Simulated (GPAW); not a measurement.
Crystal: AlSn.

```
Sn Al
1.0
     4.19811    0.00000    0.00000
    -2.09905    3.63567    0.00000
     0.00000    0.00000    3.30685
Sn Al
1 1
Direct
  0.33333 0.66667 0.50000
  0.00000 0.00000 0.00000
```

The cell comes from a database or a generator and needn't be the stable form of this composition.

| Property | Result |
| --- | --- |
| Program | GPAW 26.7.0 |
| Task | relaxation of cell and atoms |
| Functional | PBEsol |
| Potentials or basis | PAW data sets generated in the run's folder for this functional |
| Cutoff | 600 eV |
| Basis | pw |
| k mesh | 6 × 6 × 7 |
| Occupations | fermi-dirac, width 0.05 eV |
| Spin | no spin polarisation |

At the start: pressure -2.4 GPa; volume 25.24 Å³/atom.

Question: How do energy, volume and symmetry change on relaxing?

Answer: Over 6 steps the energy falls by 16.3 meV/atom and the volume is 24.27 Å³/atom (-3.8 %); space group P-6m2 (No. 187, to 0.05 Å).

The path:
```
step  energy change (eV)  largest force (eV/Å)  pressure (GPa)  volume (Å³)
   1              0.0000                0.0000           -2.37        50.47
   2             -0.0100                0.0000           -1.93        50.07
   3             -0.0322                0.0000            0.30        48.27
   4             -0.0324                0.0000            0.13        48.39
   5             -0.0324                0.0000            0.08        48.44
   6             -0.0325                0.0000           -0.01        48.54
```

Final structure:
```
Sn Al
1.0
     4.18786    0.00000    0.00000
    -2.09393    3.62679    0.00000
     0.00000    0.00000    3.19564
Sn Al
1 1
Cartesian
  0.0000 2.4179 1.5978
  0.0000 0.0000 0.0000
```

Caveat: the real-space grid changes only in steps as the cell moves.

Cost: the PBEsol cell relaxation behind this (2 atoms in its input) took 95 s of wall time on one thread of Intel Xeon Platinum 8259CL (Skylake/Cascade Lake). The host was shared with other jobs, which can slow a run.
